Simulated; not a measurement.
# AlGaP (quartet): from a generated start to a stationary point

Where does this start of AlGaP (quartet) end when it is relaxed?

Program: an electronic-structure code, Gaussian basis. Level of theory: UKS PBE0/def2-TZVP. These are calculated values, not measurements.

**1. The starting structure**

3 atoms, charge 0, spin multiplicity 4.

Atoms are counted from 1 here; the program's logs count them from 0.

Bond lengths: Al1–Ga2 2.624 Å, Ga2–P3 2.261 Å. Angles: Al1–Ga2–P3 174.4°.

Coordinates:

```csv
atom,x (Å),y (Å),z (Å)
Al1,-2.50020,-0.03801,-0.00094
Ga2,0.12131,0.07933,0.00069
P3,2.37889,-0.04132,0.00025
```

The start was built by rule and, where that kept it together, relaxed with GFN2-xTB. Sticks and bond lists go by distance. No spin-orbit coupling is included. 

**2. The run**

Contents of in.yaml:

```yaml
crystal:
  periodic: [false, false, false]
  atoms:
    - {symbol: Al, position_ang: [-2.500202, -0.038013, -0.000937]}
    - {symbol: Ga, position_ang: [0.121313, 0.079331, 0.000689]}
    - {symbol: P, position_ang: [2.378889, -0.041318, 0.000248]}
basis:
  gaussian: {orbitals: def2-TZVP}
magnetization: {spin_polarized: true, initial_magnetization: 3}
hamiltonian: {xc: pbe0}
relax: {f_tol: 0.004, max_steps: 80}
```

Started as:

```console
dft run in.yaml --threads 1 --pin off --events-out ev --progress --plain --max-ram 2176MiB
```

What it wrote:

```text
Functional definition: PBE0
  name "PBE0"
  cite "Adamo & Barone, J. Chem. Phys. 110, 6158 (1999) doi:10.1063/1.478522"
  cite "Perdew, Burke & Ernzerhof, Phys. Rev. Lett. 77, 3865 (1996) doi:10.1103/PhysRevLett.77.3865"
  parent pbe
  parameter a = 0.25
  parameter kappa = 0.804
  parameter beta = 0.06672455060314922
  exchange = (1 - a)*pbe_x(kappa = kappa, mu = beta*pi^2/3) + a*exact_x
  correlation = pbe_c(beta = beta)
974 factors; their error is unknown
mean field evaluation 1: about -68244.5168 eV, gradient 1.9e1 eV
mean field evaluation 2: about -68202.7455 eV, gradient 5.8e1 eV
mean field evaluation 4: about -68246.9718 eV, gradient 4.3e0 eV
mean field evaluation 8: about -68247.0815 eV, gradient 1.0e-1 eV
mean field evaluation 16: about -68247.2919 eV, gradient 3.7e-2 eV
mean field evaluation 32: about -68247.4408 eV, gradient 7.7e-3 eV
mean field evaluation 64: about -68247.2983 eV, gradient 3.0e0 eV
mean field evaluation 96: about -68247.4385 eV, gradient 9.7e-2 eV
mean field evaluation 128: about -68247.4394 eV, gradient 1.1e-2 eV
mean field evaluation 160: about -68247.2932 eV, gradient 1.7e-1 eV
mean field evaluation 192: about -68247.4391 eV, gradient 6.8e-2 eV
mean field evaluation 224: about -68247.2461 eV, gradient 3.5e0 eV
mean field evaluation 256: about -68247.4388 eV, gradient 1.7e-2 eV
mean field -68247.44099347 eV, -2508.0471967331 hartree, gradient 2.8e-10 eV, S^2 3.813070; 12 other end points of the search recorded, 0 dependent functions left out
the calculation of the forces begins
reference -68247.44101796 eV, -2508.0471976329 hartree; 31, 28 occupied and 91, 94 virtual orbitals, 974 factors
relax step   1: F+E_penalty+E_count = -68247.44099347 eV  Δ(F+E_penalty+E_count) = +0.000e0 eV  max|allowed force component| = 1.131e0 eV/Å  Δτ_max = 0.0000 Å  (1349 SCF iters, accepted)
these checks for a lower state are left out or cut short: starts, cluster_reference, orbital_swaps, neighbouring_geometries, increment
974 factors; their error is unknown
mean field evaluation 288: about -68247.5080 eV, gradient 5.5e-1 eV
mean field -68247.51256341 eV, -2508.0498268796 hartree, gradient 2.1e-10 eV, S^2 3.768485; 1 other end points of the search recorded, 0 dependent functions left out
the calculation of the forces begins
reference -68247.51258874 eV, -2508.0498278107 hartree; 31, 28 occupied and 91, 94 virtual orbitals, 974 factors
relax step   2: F+E_penalty+E_count = -68247.51256341 eV  Δ(F+E_penalty+E_count) = -7.157e-2 eV  max|allowed force component| = 7.266e-1 eV/Å  Δτ_max = 0.0389 Å  (399 SCF iters, accepted)
these checks for a lower state are left out or cut short: starts, cluster_reference, orbital_swaps, neighbouring_geometries, increment
974 factors; their error is unknown
mean field evaluation 320: about -68247.5411 eV, gradient 2.0e-5 eV
mean field -68247.54110028 eV, -2508.0508755906 hartree, gradient 1.8e-10 eV, S^2 3.769001; 0 other end points of the search recorded, 0 dependent functions left out
the calculation of the forces begins
reference -68247.54112575 eV, -2508.0508765266 hartree; 31, 28 occupied and 91, 94 virtual orbitals, 974 factors
relax step   3: F+E_penalty+E_count = -68247.54110028 eV  Δ(F+E_penalty+E_count) = -2.854e-2 eV  max|allowed force component| = 1.735e-1 eV/Å  Δτ_max = 0.0471 Å  (124 SCF iters, accepted)
these checks for a lower state are left out or cut short: starts, cluster_reference, orbital_swaps, neighbouring_geometries, increment
974 factors; their error is unknown
mean field -68247.54354467 eV, -2508.0509654200 hartree, gradient 5.4e-6 eV, S^2 3.769170; 0 other end points of the search recorded, 0 dependent functions left out
the calculation of the forces begins
reference -68247.54357020 eV, -2508.0509663583 hartree; 31, 28 occupied and 91, 94 virtual orbitals, 974 factors
relax step   4: F+E_penalty+E_count = -68247.54354467 eV  Δ(F+E_penalty+E_count) = -2.444e-3 eV  max|allowed force component| = 8.492e-3 eV/Å  Δτ_max = 0.0197 Å  (63 SCF iters, accepted)
these checks for a lower state are left out or cut short: starts, cluster_reference, orbital_swaps, neighbouring_geometries, increment
974 factors; their error is unknown
mean field evaluation 352: about -68247.5439 eV, gradient 3.7e-9 eV
mean field -68247.54394295 eV, -2508.0509800565 hartree, gradient 6.2e-11 eV, S^2 3.768803; 0 other end points of the search recorded, 0 dependent functions left out
the calculation of the forces begins
reference -68247.54396849 eV, -2508.0509809953 hartree; 31, 28 occupied and 91, 94 virtual orbitals, 974 factors
relax step   5: F+E_penalty+E_count = -68247.54394295 eV  Δ(F+E_penalty+E_count) = -3.983e-4 eV  max|allowed force component| = 4.034e-3 eV/Å  Δτ_max = 0.0406 Å  (128 SCF iters, accepted)
these checks for a lower state are left out or cut short: starts, cluster_reference, orbital_swaps, neighbouring_geometries, increment
974 factors; their error is unknown
mean field evaluation 384: about -68247.5440 eV, gradient 2.0e-3 eV
mean field -68247.54404295 eV, -2508.0509837315 hartree, gradient 5.0e-6 eV, S^2 3.768718; 0 other end points of the search recorded, 0 dependent functions left out
the calculation of the forces begins
reference -68247.54406850 eV, -2508.0509846704 hartree; 31, 28 occupied and 91, 94 virtual orbitals, 974 factors
relax step   6: F+E_penalty+E_count = -68247.54404295 eV  Δ(F+E_penalty+E_count) = -1.000e-4 eV  max|allowed force component| = 6.756e-3 eV/Å  Δτ_max = 0.0357 Å  (166 SCF iters, accepted)
these checks for a lower state are left out or cut short: starts, cluster_reference, orbital_swaps, neighbouring_geometries, increment
974 factors; their error is unknown
mean field evaluation 416: about -68247.5440 eV, gradient 6.1e-6 eV
mean field -68247.54404592 eV, -2508.0509838405 hartree, gradient 6.1e-6 eV, S^2 3.768707; 0 other end points of the search recorded, 0 dependent functions left out
the calculation of the forces begins
reference -68247.54407146 eV, -2508.0509847794 hartree; 31, 28 occupied and 91, 94 virtual orbitals, 974 factors
relax step   7: F+E_penalty+E_count = -68247.54404592 eV  Δ(F+E_penalty+E_count) = -2.968e-6 eV  max|allowed force component| = 1.245e-3 eV/Å  Δτ_max = 0.0019 Å  (157 SCF iters, accepted)
974 factors; their error is unknown
mean field evaluation 448: about -68247.0876 eV, gradient 4.8e-2 eV
mean field evaluation 480: about -68247.5212 eV, gradient 1.0e0 eV
mean field evaluation 512: about -68247.0878 eV, gradient 5.4e-4 eV
mean field evaluation 544: about -68247.2444 eV, gradient 2.9e0 eV
mean field -68247.54404690 eV, -2508.0509838767 hartree, gradient 2.6e-9 eV, S^2 3.768707; 11 other end points of the search recorded, 0 dependent functions left out
the calculation of the forces begins
reference -68247.54407221 eV, -2508.0509848069 hartree; 31, 28 occupied and 91, 94 virtual orbitals, 974 factors
Total energy: -68247.54407221 eV, -2508.0509848069 hartree
Atom 0 at    -2.564371     0.001130    -0.000628 Å, force     0.001069    -0.000004     0.000001 eV/Å
Atom 1 at     0.076769    -0.000066     0.000019 Å, force    -0.001241     0.000007    -0.000001 eV/Å
Atom 2 at     2.487602    -0.001064     0.000609 Å, force     0.000173    -0.000004     0.000001 eV/Å
Dipole moment:    -0.053396     0.000015    -0.000009 e Å
```

Wall time 5.9 min (1 thread of Intel Xeon 6975P-C, shared host); peak memory 0.54 GiB.

Energy and force along the way:

| step | energy from step 1 (eV) | largest force component (eV/Å) |
| --- | --- | --- |
| 1 | 0.0000 | 1.1307 |
| 2 | -0.0716 | 0.7266 |
| 3 | -0.1001 | 0.1735 |
| 4 | -0.1026 | 0.0085 |
| 5 | -0.1030 | 0.0040 |
| 6 | -0.1031 | 0.0068 |
| 7 | -0.1031 | 0.0012 |

Bond lengths before and after, largest changes first:

```csv
bond,before (Å),after (Å),change (Å)
Ga2–P3,2.261,2.411,+0.150
Al1–Ga2,2.624,2.641,+0.017
```

Mulliken charges at the end point, from the report:

```
atom  value (e)
 Al1       0.05
 Ga2       0.14
  P3      -0.19
```

At the end: Bond lengths: Al1–Ga2 2.641 Å, Ga2–P3 2.411 Å. Angles: Al1–Ga2–P3 180.0°.

**3. What came out**

| quantity | value |
| --- | --- |
| steps | 7 |
| energy gained | 0.103 eV |
| shift from the start (rms) | 0.095 Å |
| total energy | -68247.5441 eV |
| dipole moment | 0.26 D |
| ⟨S²⟩ | 3.769 |

In words: The bonds of the start are those of the end. Ga2–P3 went from 2.261 to 2.411 Å. No vibrations were run, so this is a stationary point, not a proven minimum, and this spin need not be the ground state's.
